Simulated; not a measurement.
# ScF5: from a guess to a relaxed structure

Where does this trial cell of ScF5 go when cell and atoms are let free?

Method: DFT PBE, scalar-relativistic, plane waves, PAW.

## Step 1: The starting structure

It takes space group F-43m (No. 216, cubic). The conventional cell has a = 6.794 Å, b = 6.794 Å, c = 6.794 Å, α = 90.00°, β = 90.00°, γ = 90.00°. Sc (site symmetry -43m) has 16 F at 2.82 to 2.94 Å as nearest neighbours. F (site symmetry 3m) is surrounded by 9 F at 2.38 to 2.81 Å and 3 Sc at 2.82 Å. F (site symmetry -43m) is surrounded by 12 F at 2.81 Å and 4 Sc at 2.94 Å.

Structure file:

```
Sc F
1.0
     0.00000    3.39710    3.39710
     3.39710    0.00000    3.39710
     3.39710    3.39710    0.00000
Sc F
1 5
Direct
  0.50000 0.50000 0.50000
  0.37197 0.87601 0.87601
  0.87601 0.87601 0.87601
  0.25000 0.25000 0.25000
  0.87601 0.87601 0.37197
  0.87601 0.37197 0.87601
```

The cell is invented: species swapped into a database cell of HfNi5 (F-43m, No. 216), with Sc on the Hf sites and F on the Ni sites. The dimensions are guesses.

## Step 2: Probe: one point on a coarse mesh

The input, input.yaml:

```yaml
crystal:
  lattice:
    - [0.0, 3.39710207, 3.39710207]
    - [3.39710207, 0.0, 3.39710207]
    - [3.39710207, 3.39710207, 0.0]
  atoms:
    - { symbol: Sc, position: [0.5, 0.5, 0.5] }
    - { symbol: F, position: [0.37197143, 0.87600952, 0.87600952] }
    - { symbol: F, position: [0.87600952, 0.87600952, 0.87600952] }
    - { symbol: F, position: [0.25, 0.25, 0.25] }
    - { symbol: F, position: [0.87600952, 0.87600952, 0.37197143] }
    - { symbol: F, position: [0.87600952, 0.37197143, 0.87600952] }
basis:
  ecutwfc: 420
kpoints:
  mp_grid: { grid: [4, 4, 4] }
hamiltonian:
  xc: pbe
scf:
  occupations: { method: gaussian, width: 0.1 }
  lower_state_search: "off"
output:
  forces: true
  stress: true
  eigenvalues: true
```

On the command line:

```bash
dft run input.yaml --threads 1 --pin off --max-ram 2560MiB --backend cpu --events-out ev --progress --plain --runs-dir out
```

Log, cut to the lines that bear on the results:

```text
[...]
SCF converged after 9 iterations
Free energy (F): -6172.064746 eV
[...]
E sigma→0 (E₀):  -6172.032540 eV
Entropy (-TS):   -0.064412 eV (-10.735 meV/atom)
Fermi energy:    2.064608 eV
[...]
--- Forces (eV/Å), atoms counted from 1 ---
  atom   1  Sc    -0.00000000     0.00000000    -0.00000000
  atom   2  F     -0.24938178     0.24938178     0.24938178
  atom   3  F     -0.24938178    -0.24938178    -0.24938178
  atom   4  F     -0.00000000     0.00000000     0.00000000
  atom   5  F      0.24938178     0.24938178    -0.24938178
  atom   6  F      0.24938178    -0.24938178     0.24938178
[...]
--- Stress (GPa, compression-positive) ---
      -16.579882      -0.000000       0.000000
       -0.000000     -16.579882      -0.000000
        0.000000      -0.000000     -16.579882
  P = ⅓ Tr σ = -16.5799 GPa (-165.799 kbar)
--- Band table (eV; the first three rows and the last of 8) ---
[...]
```

It took 2.9 s on 1 thread of Intel Xeon at 2.70GHz, shared host; peak memory 0.33 GiB.

From the probe: pressure -16.6 GPa, largest force 0.43 eV/Å, gap on this mesh none (metal). A cheap, loose relaxation comes first.

## Step 3: Spin check on a coarse mesh

The input, input.yaml:

```yaml
crystal:
  lattice:
    - [0.0, 3.39710207, 3.39710207]
    - [3.39710207, 0.0, 3.39710207]
    - [3.39710207, 3.39710207, 0.0]
  atoms:
    - { symbol: Sc, position: [0.5, 0.5, 0.5] }
    - { symbol: F, position: [0.37197143, 0.87600952, 0.87600952], spin: 1.0 }
    - { symbol: F, position: [0.87600952, 0.87600952, 0.87600952], spin: 1.0 }
    - { symbol: F, position: [0.25, 0.25, 0.25], spin: 1.0 }
    - { symbol: F, position: [0.87600952, 0.87600952, 0.37197143], spin: 1.0 }
    - { symbol: F, position: [0.87600952, 0.37197143, 0.87600952], spin: 1.0 }
basis:
  ecutwfc: 420
kpoints:
  mp_grid: { grid: [4, 4, 4] }
hamiltonian:
  xc: pbe
scf:
  occupations: { method: gaussian, width: 0.1 }
  lower_state_search: "off"
output:
  forces: true
  stress: true
  eigenvalues: true
  populations: true
magnetization:
  spin_polarized: true
```

On the command line:

```bash
dft run input.yaml --threads 1 --pin off --max-ram 2560MiB --backend cpu --events-out ev --progress --plain --runs-dir out
```

Log, cut to the lines that bear on the results:

```text
[...]
SCF converged after 16 iterations
Magnetization: 2.0000 μB (24.0000 up, 22.0000 down)
Absolute magnetization: 2.2085 μB (∫|ρ↑−ρ↓|, with the PAW one-centre terms)
Spin contamination: 0.0111 ħ² per cell (⟨S²⟩ above its minimum at these occupations)
Per-site moments (μB) at R_I (Å): [(-0.0496027135305873, 1.1627634758787073), (0.511989119106224, 0.982869527376639), (0.5119891191062241, 0.982869527376639), (0.04089273306961198, 1.1610573602755936), (0.5119891191062237, 0.982869527376639), (0.5119891191062239, 0.982869527376639)]
Free energy (F): -6172.587840 eV
[...]
E sigma→0 (E₀):  -6172.586590 eV
Entropy (-TS):   -0.002500 eV (-0.417 meV/atom)
Fermi energy:    2.428549 eV
[...]
--- Forces (eV/Å), atoms counted from 1 ---
  atom   1  Sc    -0.00000000     0.00000000     0.00000000
  atom   2  F     -0.29075260     0.29075260     0.29075260
  atom   3  F     -0.29075260    -0.29075260    -0.29075260
  atom   4  F     -0.00000000     0.00000000     0.00000000
  atom   5  F      0.29075260     0.29075260    -0.29075260
  atom   6  F      0.29075260    -0.29075260     0.29075260
[...]
--- Stress (GPa, compression-positive) ---
      -16.297122      -0.000000       0.000000
       -0.000000     -16.297122      -0.000000
        0.000000      -0.000000     -16.297122
  P = ⅓ Tr σ = -16.2971 GPa (-162.971 kbar)
--- Band table (eV; the first three rows and the last of 16) ---
[...]
--- Löwdin populations: 6 sites ---
  site symbol       q [e]    m [muB]
     0     Sc      9.2531    -0.0875
     1      F      7.2822     0.5140
     2      F      7.2822     0.5140
     3      F      7.5180     0.0441
     4      F      7.2822     0.5140
     5      F      7.2822     0.5140
  spilling = 0.002174 (of n_electrons = 46.000000)
```

It took 6.7 s on 1 thread of Intel Xeon at 2.70GHz, shared host; peak memory 0.35 GiB.

Site by site:

```csv
atom,moment in the atom's sphere (μB),Löwdin electrons
Sc1,-0.05,9.25
F2,0.51,7.28
F3,0.51,7.28
F4,0.04,7.52
F5,0.51,7.28
F6,0.51,7.28
```

The same cell is solved with trial moments on F. The largest site moment that stays is 0.51 μB and the cell's total 2.00 μB. The workflow keeps spin only above 0.25 μB on a site, so spin is kept from here on.

## Step 4: Coarse relaxation

Changes to input.yaml since step 3:

```diff
@@ -28 +28,6 @@
   spin_polarized: true
+relax:
+  adjacent_minimum: "off"
+  f_tol: 0.04
+  max_steps: 70
+  cell: { stress_tol: 0.4 }
```

On the command line:

```bash
dft run input.yaml --threads 1 --pin off --max-ram 2560MiB --backend cpu --events-out ev --progress --plain --runs-dir out
```

Log:

```text
Warning: RAYON_NUM_THREADS=1 ignored (pool sized by the plan → 1); use --threads N
Engine: dft, x86_64-unknown-linux-gnu
Pseudopotentials: kind: paw
Pseudopotential: Sc, paw, valence charge 11, recommended cutoff 420 eV (normal), Sc.paw
Pseudopotential: F, paw, valence charge 7, recommended cutoff 420 eV (normal), F.paw
Functional definition: PBE
  parameter kappa = 0.804
  parameter beta = 0.06672455060314922
  exchange = pbe_x(kappa = kappa, mu = beta*pi^2/3)
  correlation = pbe_c(beta = beta)
Crystal: 6 atoms, lattice volume = 78.407 Å³
Basis set: ecut = 420 eV, 1471 PW (Γ), exchange–correlation on 72×72×72 points (8 copies of the dense FFT grid, shifted against one another)
Bands: 32, of which v1, the nominal top of the filled ones, is band 23 counted from 1 (22 counted from 0)
Symmetry: 24 space group operations
Space group: F-43m (ITA 216), of the structure as read, at distance tolerance 4.3e-5 Å
Magnetic group: BNS 216.74 (UNI 1576), of the structure as read, at distance tolerance 4.3e-5 Å
k-points: 8 of 64 (time reversal used)
Non-local potential: Sc, projectors of the file, l = 0: 3, l = 1: 2, l = 2: 3, l = 3: 1
Non-local potential: F, projectors of the file, l = 0: 2, l = 1: 2, l = 2: 1
PAW form: soft (Blöchl's): semilocal exchange-correlation on the pseudo side does not see the compensation charge
PAW one-centre angular grid: Sc, 590 points (default); XC on 64 Gauss nodes
PAW one-centre angular grid: F, 110 points (default); XC on 64 Gauss nodes
Initial density: superposition of atomic densities (chi_scale 0.1, normalization cell, long waves kept (reshape's long-wave potential 0.02 eV rms))
Starting moments: Σ|m| = 5 μB on 5 of 6 sites
Initial wavefunctions: pseudopotential atomic-orbital guess
Functional: x = pbe(κ = 0.804, μ = 0.2195149727645171), c = pbe(β = 0.06672455060314922)
SCF iter   1: F=—  HF=-6180.675606 eV  |F-HF|=—  |Δ(HF+E_count)|=         —  Δρ=3.01e-1 (↑3.01e-1 ↓2.79e-1)  dr2=4.19e2  dr2_m=2.09e0  M=7.542 μB ∫|m|=7.551 μB  β_m=1.00  ethr=3.10e-3  ⟨swp⟩=5.6  Hψ=1790  notcnv=0
preconditioner: auto → Kerker (q_TF=auto, 2.496 Å⁻¹)  [metal: Δε(μ)=0.051 eV  Ē_g=9.737 eV  σ=0.100 eV  W_gap=0.27  n_scr=14 (ndim 8)  ℏωp=25.9 eV  f_vac=0.000  D(μ)=8.54/eV (n_scr^D=112)]
spin=Collinear: Kerker preconditioning applied to the charge; magnetization (m = ρ↑ − ρ↓) channel mixes plain (no charge-response kernel on spin).
SCF iter   2: F=—  HF=-6178.995617 eV  |F-HF|=—  |Δ(HF+E_count)|=    1.68e0  Δρ=1.84e-1 (↑8.87e-2 ↓1.84e-1)  dr2=3.42e1  dr2_m=6.06e0  M=2.000 μB ∫|m|=2.366 μB  β_m=0.30  ethr=3.10e-3  ⟨swp⟩=3.9  Hψ=1346  notcnv=0  defer=15
SCF iter   3: F=—  HF=-6176.068755 eV  |F-HF|=—  |Δ(HF+E_count)|=    2.93e0  Δρ=1.29e-1 (↑6.29e-2 ↓1.29e-1)  dr2=1.42e1  dr2_m=4.03e0  M=2.000 μB ∫|m|=2.396 μB  β_m=0.30  ethr=3.10e-3  ⟨swp⟩=2.9  Hψ=1140  notcnv=0  defer=30
SCF iter   4: F=—  HF=-6175.056999 eV  |F-HF|=—  |Δ(HF+E_count)|=    1.01e0  Δρ=9.23e-2 (↑4.93e-2 ↓9.23e-2)  dr2=9.25e0  dr2_m=2.03e0  M=2.000 μB ∫|m|=2.341 μB  β_m=0.30  ethr=3.10e-3  ⟨swp⟩=2.1  Hψ=947  notcnv=0  defer=32
SCF iter   5: F=—  HF=-6173.434459 eV  |F-HF|=—  |Δ(HF+E_count)|=    1.62e0  Δρ=6.06e-2 (↑4.05e-2 ↓6.06e-2)  dr2=6.14e0  dr2_m=7.54e-1  M=2.000 μB ∫|m|=2.257 μB  β_m=0.30  ethr=3.10e-3  ⟨swp⟩=2.4  Hψ=1084  notcnv=0  defer=37
SCF iter   6: F=—  HF=-6173.386941 eV  |F-HF|=—  |Δ(HF+E_count)|=   4.75e-2  Δρ=5.62e-2 (↑2.77e-2 ↓5.62e-2)  dr2=3.54e0  dr2_m=8.31e-1  M=2.000 μB ∫|m|=2.304 μB  β_m=0.30  ethr=3.10e-3  ⟨swp⟩=2.0  Hψ=824  notcnv=0  defer=40
Mixer restart at iter 6: flushing history
spin-set hold released at iteration 6 (site moments contracting): the magnetisation degrees of freedom join the quasi-Newton model from the next iteration; the mixer history was flushed
SCF iter   7: F=—  HF=-6172.915406 eV  |F-HF|=—  |Δ(HF+E_count)|=   4.72e-1  Δρ=3.32e-2 (↑2.37e-2 ↓3.32e-2)  dr2=1.51e0  dr2_m=4.09e-1  M=2.000 μB ∫|m|=2.287 μB  β_m=0.54  ethr=3.10e-3  ⟨swp⟩=2.0  Hψ=745  notcnv=0  defer=42
SCF iter   8: F=—  HF=-6172.598393 eV  |F-HF|=—  |Δ(HF+E_count)|=   3.17e-1  Δρ=8.94e-3 (↑8.94e-3 ↓8.18e-3)  dr2=8.73e-2  dr2_m=3.26e-2  M=2.000 μB ∫|m|=2.263 μB  β_m=0.63  ethr=3.10e-3  ⟨swp⟩=2.0  Hψ=852  notcnv=0  defer=42
SCF iter   9: F=—  HF=-6172.588069 eV  |F-HF|=—  |Δ(HF+E_count)|=   1.03e-2  Δρ=2.96e-3 (↑2.94e-3 ↓2.96e-3)  dr2=2.00e-2  dr2_m=2.22e-3  M=2.000 μB ∫|m|=2.228 μB  β_m=0.68  ethr=1.90e-4  ⟨swp⟩=2.2  Hψ=880  notcnv=0  defer=42
SCF iter  10: F=—  HF=-6172.587428 eV  |F-HF|=—  |Δ(HF+E_count)|=   6.40e-4  Δρ=1.32e-3 (↑1.19e-3 ↓1.32e-3)  dr2=5.02e-3  dr2_m=1.93e-4  M=2.000 μB ∫|m|=2.219 μB  β_m=0.74  ethr=4.35e-5  ⟨swp⟩=2.8  Hψ=872  notcnv=0  defer=42
SCF iter  11: F=—  HF=-6172.587582 eV  |F-HF|=—  |Δ(HF+E_count)|=   1.54e-4  Δρ=6.41e-4 (↑4.48e-4 ↓6.41e-4)  dr2=6.01e-4  dr2_m=5.64e-5  M=2.000 μB ∫|m|=2.208 μB  β_m=0.87  ethr=1.09e-5  ⟨swp⟩=2.6  Hψ=833  notcnv=0  defer=42
SCF iter  12: F=—  HF=-6172.587861 eV  |F-HF|=—  |Δ(HF+E_count)|=   2.79e-4  Δρ=2.99e-4 (↑2.99e-4 ↓2.86e-4)  dr2=4.10e-4  dr2_m=2.33e-7  M=2.000 μB ∫|m|=2.207 μB  β_m=0.94  ethr=1.31e-6  ⟨swp⟩=2.0  Hψ=714  notcnv=0  defer=42
SCF iter  13: F=—  HF=-6172.587852 eV  |F-HF|=—  |Δ(HF+E_count)|=   9.72e-6  Δρ=3.57e-4 (↑1.75e-4 ↓3.57e-4)  dr2=2.28e-4  dr2_m=7.11e-6  M=2.000 μB ∫|m|=2.208 μB  β_m=0.92  ethr=8.92e-7  ⟨swp⟩=2.0  Hψ=522  notcnv=0  defer=42
SCF iter  14: F=—  HF=-6172.587830 eV  |F-HF|=—  |Δ(HF+E_count)|=   2.13e-5  Δρ=1.41e-4 (↑6.08e-5 ↓1.41e-4)  dr2=3.04e-5  dr2_m=1.72e-6  M=2.000 μB ∫|m|=2.208 μB  β_m=0.96  ethr=4.95e-7  ⟨swp⟩=1.2  Hψ=477  notcnv=0  defer=42
SCF iter  15: F=—  HF=-6172.587840 eV  |F-HF|=—  |Δ(HF+E_count)|=   9.40e-6  Δρ=2.67e-5 (↑5.84e-6 ↓2.67e-5)  dr2=4.15e-7  dr2_m=1.35e-7  M=2.000 μB ∫|m|=2.208 μB  β_m=0.98  ethr=6.61e-8  ⟨swp⟩=1.5  Hψ=499  notcnv=0  defer=42
iter 16 did not close the SCF: its close was put off until two iterations running show no level that it waits for move by more than its bar (scf_convergence_deferred on its scf_iter line)
SCF iter  16: F=-6172.587840 eV  HF=-6172.587840 eV  |F-HF|=9.70e-9  |Δ(HF+E_count)|=   4.64e-8  Δρ=4.50e-6 (↑1.89e-6 ↓4.50e-6)  dr2=1.89e-8  dr2_m=4.32e-9  M=2.000 μB ∫|m|=2.208 μB  β_m=0.99  ethr=2.17e-10  ⟨swp⟩=9.7  Hψ=1963  notcnv=0
iter 17 did not close the SCF: its close was put off until two iterations running show no level that it waits for move by more than its bar (scf_convergence_deferred on its scf_iter line)
SCF iter  17: F=-6172.587840 eV  HF=-6172.587840 eV  |F-HF|=2.44e-9  |Δ(HF+E_count)|=  7.28e-11  Δρ=1.49e-6 (↑7.08e-7 ↓1.49e-6)  dr2=3.41e-9  dr2_m=1.51e-10  M=2.000 μB ∫|m|=2.208 μB  β_m=1.00  ethr=4.11e-11  ⟨swp⟩=1.2  Hψ=1323  notcnv=0
SCF iter  18: F=-6172.587840 eV  HF=-6172.587840 eV  |F-HF|=2.80e-10  |Δ(HF+E_count)|=  3.54e-10  Δρ=3.48e-7 (↑2.76e-7 ↓3.48e-7)  dr2=3.98e-10  dr2_m=4.60e-12  M=2.000 μB ∫|m|=2.208 μB  ethr=7.41e-12  ⟨swp⟩=1.0  Hψ=1282  notcnv=0
SCF 1 converged in 18 iterations: F = -6172.587840 eV  dr2 = 3.98e-10
relax step   1: F+E_penalty+E_count = -6172.58783966 eV  Δ(F+E_penalty+E_count) = +0.000e0 eV  max|allowed force component| = 2.907e-1 eV/Å  Δτ_max = 0.0000 Å  P = -16.297 GPa  Ω = 78.407 Å³  (18 SCF iters, dr2 threshold 1.00e-7 eV, accepted)
[... from here on, the SCF cycles and remarks between the steps are left out ...]
relax step   2: F+E_penalty+E_count = -6173.60515861 eV  Δ(F+E_penalty+E_count) = -1.017e0 eV  max|allowed force component| = 2.448e-2 eV/Å  Δτ_max = 0.0336 Å  P = -9.764 GPa  Ω = 67.490 Å³  energy of the carried Pulay correction = +5.941e-2 eV  (9 SCF iters, dr2 threshold 6.00e-7 eV, accepted)
relax step   3: F+E_penalty+E_count = -6173.89300034 eV  Δ(F+E_penalty+E_count) = -2.878e-1 eV  max|allowed force component| = 1.559e-1 eV/Å  Δτ_max = 0.0200 Å  P = +4.356 GPa  Ω = 57.637 Å³  energy of the carried Pulay correction = +1.212e-1 eV  (8 SCF iters, dr2 threshold 6.00e-7 eV, accepted)
relax step   4: F+E_penalty+E_count = -6173.90968179 eV  Δ(F+E_penalty+E_count) = -1.668e-2 eV  max|allowed force component| = 1.908e-2 eV/Å  Δτ_max = 0.0128 Å  P = -0.591 GPa  Ω = 60.206 Å³  energy of the carried Pulay correction = +1.043e-1 eV  (8 SCF iters, dr2 threshold 6.00e-7 eV, accepted)
relax step   5: F+E_penalty+E_count = -6173.91261601 eV  Δ(F+E_penalty+E_count) = -2.934e-3 eV  max|allowed force component| = 1.247e-3 eV/Å  Δτ_max = 0.0015 Å  P = -0.008 GPa  Ω = 59.868 Å³  energy of the carried Pulay correction = +1.065e-1 eV  (6 SCF iters, dr2 threshold 6.00e-7 eV, accepted)
relax step   6: F+E_penalty+E_count = -6173.88779314 eV  Δ(F+E_penalty+E_count) = +2.482e-2 eV  max|allowed force component| = 1.071e-3 eV/Å  Δτ_max = 0.0000 Å  P = -1.024 GPa  Ω = 59.868 Å³  stress off target by 1.02e0 GPa  SCF on the basis re-selected at this cell (its energy is not comparable with the rows above)  (7 SCF iters)
relax step   7: F+E_penalty+E_count = -6173.89317149 eV  Δ(F+E_penalty+E_count) = -5.378e-3 eV  max|allowed force component| = 3.890e-3 eV/Å  Δτ_max = 0.0002 Å  P = +0.128 GPa  Ω = 59.297 Å³  energy of the carried Pulay correction = +3.763e-3 eV  (7 SCF iters, dr2 threshold 6.00e-7 eV, accepted)
relax step   8: F+E_penalty+E_count = -6173.88901632 eV  Δ(F+E_penalty+E_count) = +4.155e-3 eV  max|allowed force component| = 3.841e-3 eV/Å  Δτ_max = 0.0000 Å  P = +0.016 GPa  Ω = 59.297 Å³  stress off target by 1.57e-2 GPa  SCF on the basis re-selected at this cell (its energy is not comparable with the rows above)  (6 SCF iters)
basis re-selected at this cell: Δ(F+E_penalty+E_count) = +4.155e-3 eV, ΔP = -0.112 GPa vs the last step (what re-selecting the basis moved, of the pressure what is left beyond the Pulay correction that the steps carried, after the strain that the cell walked since its last selection, with what the two solves' SCF thresholds leave and, on support functions, any second-order correction that the steps lacked; it is no measure of the basis error at this ecutwfc). This SCF's stress stands 1.57e-2 GPa from its target on what of the cell is left free (relax.cell.stress_tol is 4.00e-1 GPa) and its largest allowed force component is 3.84e-3 eV/Å (relax.f_tol is 4.00e-2 eV/Å): within both
SCF converged after 6 iterations
Magnetization: 2.0000 μB (24.0000 up, 22.0000 down)
Absolute magnetization: 2.1378 μB (∫|ρ↑−ρ↓|, with the PAW one-centre terms)
Spin contamination: 0.0068 ħ² per cell (⟨S²⟩ above its minimum at these occupations)
Per-site moments (μB) at R_I (Å): [(-0.027918561040463214, 1.0577644104303932), (0.5035604763354805, 0.8949360000109199), (0.503560476335481, 0.8949360000109199), (0.032037856238468936, 1.0594340715022124), (0.503560476335481, 0.8949360000109199), (0.5035604763354811, 0.8949360000109199)]
Free energy (F): -6173.889016 eV
Harris-Foulkes:  -6173.889016 eV  (|F-HF|=4.23e-10)
Internal energy: -6173.886790 eV  (E = F + TS)
E sigma→0 (E₀):  -6173.887903 eV
Entropy (-TS):   -0.002226 eV (-0.371 meV/atom)
Fermi energy:    5.806726 eV
--- Per-component energies (eV) ---
  E_band       = -295.634508
  E_kinetic    = 1278.008728
  E_local      = -3003.905960  (includes V_loc(G=0)·N_el)
  E_nonlocal   = 444.334652
  E_hartree    = 1029.721464
  E_xc         = -499.823817
  E_vxc        = -635.939109  (∫ρ·V_xc dr)
  E_paw        = -1951.659358  (= ΣΔE_a)
  E_vpaw       = -437.585764  (= ΣTr[D̂ρ^β])
  E_aug_tail   = 0.010204  (compensation charges beyond the density's cutoff)
  E_ewald      = -3470.572703
  E_smearing   = -0.002226  (= −TS)
  E_closure    = 0.000000  (closes the sum)
  Σ components = -6173.889016   (vs F -6173.889016, Δ=0.00e0)
--- Forces (eV/Å), atoms counted from 1 ---
  atom   1  Sc    -0.00000000     0.00000000     0.00000000
  atom   2  F      0.00384096    -0.00384096    -0.00384096
  atom   3  F      0.00384096     0.00384096     0.00384096
  atom   4  F     -0.00000000     0.00000000     0.00000000
  atom   5  F     -0.00384096    -0.00384096     0.00384096
  atom   6  F     -0.00384096     0.00384096    -0.00384096
  max |Σ_I F_I| component: 2.86e-17 eV/Å
--- Stress (GPa, compression-positive) ---
        0.015706       0.000000       0.000000
        0.000000       0.015706      -0.000000
        0.000000       0.000000       0.015706
  P = ⅓ Tr σ = 0.0157 GPa (0.157 kbar)
--- Band table (eV; the first three rows and the last of 16) ---
  k-point 0 ↑: bands = ["-44.6565", "-23.0661", "-23.0661", "-23.0661", "-17.9256", "-15.5520", "-15.5520", "-15.5520", "-13.9845", "-1.4225", "0.3961", "0.3961", "0.3961", "1.4652", "1.4652", "4.2537", "4.2537", "4.2537", "4.5907", "4.5907", "4.5907", "5.0400", "5.0400", "5.0400", "9.0030", "9.0030", "9.0030", "9.1574", "9.1574", "12.4197", "19.7802", "19.7802"]
[... 3 lines left out ...]
--- Relaxed structure (6 steps of the walk, 6 accepted, 2 SCFs on fresh bases) ---
  F+E_penalty+E_count = -6173.88901632 eV   max|allowed force component| = 3.841e-3 eV/Å   (the final SCF, on the basis selected at the relaxed cell)
  cell:  # Å, volume = 59.2967 Å³
    - [-1.9329929036117693e-33, 3.0950448908765744, 3.0950448908765744]
    - [3.0950448908765744, -1.1129968815081903e-33, 3.0950448908765744]
    - [3.0950448908765744, 3.0950448908765744, -4.0046195619073034e-33]
  atoms:
    - { symbol: Sc, position: [0.5, 0.5, 0.5] }
    - { symbol: F, position: [0.3782531144592568, 0.8739156285135811, 0.8739156285135811] }
    - { symbol: F, position: [0.8739156285135811, 0.8739156285135811, 0.8739156285135811] }
    - { symbol: F, position: [0.25, 0.25, 0.25] }
    - { symbol: F, position: [0.8739156285135811, 0.8739156285135811, 0.3782531144592568] }
    - { symbol: F, position: [0.8739156285135811, 0.3782531144592568, 0.8739156285135811] }
--- Löwdin populations: 6 sites ---
  site symbol       q [e]    m [muB]
     0     Sc      9.3749    -0.0587
     1      F      7.2521     0.5083
     2      F      7.2521     0.5083
     3      F      7.5191     0.0349
     4      F      7.2521     0.5083
     5      F      7.2521     0.5083
  spilling = 0.002121 (of n_electrons = 46.000000)
```

Run time: 41 s. Hardware: 1 thread of Intel Xeon at 2.70GHz, shared host; peak memory 0.4 GiB.

Relaxation path:

```
step  energy from step 1 (eV/cell)  largest force component (eV/Å)  pressure (GPa)  volume (Å³)
   1                        0.0000                          0.2907          -16.30        78.41
   2                       -1.0173                          0.0245           -9.76        67.49
   3                       -1.3052                          0.1559            4.36        57.64
   4                       -1.3218                          0.0191           -0.59        60.21
   5                       -1.3248                          0.0012           -0.01        59.87
   6                       -1.3000                          0.0011           -1.02        59.87
   7                       -1.3053                          0.0039            0.13        59.30
   8                       -1.3012                          0.0038            0.02        59.30
```

Step 1 is the start. Steps 6, 8 each repeat the geometry before them on a plane-wave basis chosen anew, so the energy can jump there without any move.

Lengths and angles in the start's conventional setting:

|  | before | after | change |
| --- | --- | --- | --- |
| a (Å) | 6.794 | 6.190 | -8.9 % |
| b (Å) | 6.794 | 6.190 | -8.9 % |
| c (Å) | 6.794 | 6.190 | -8.9 % |
| volume (Å³/atom) | 13.07 | 9.88 | -24.4 % |
| shortest distance (Å) | 2.383 | 2.170 | -8.9 % |
| space group (0.01 Å) | F-43m | F-43m | same |

The run keeps the 24 symmetry operations of the start, so it could not have lowered the symmetry.

Per atom:

```csv
atom,moment in the atom's sphere (μB),Löwdin electrons
Sc1,-0.03,9.37
F2,0.50,7.25
F3,0.50,7.25
F4,0.03,7.52
F5,0.50,7.25
F6,0.50,7.25
```

[end of part 1 of 2]
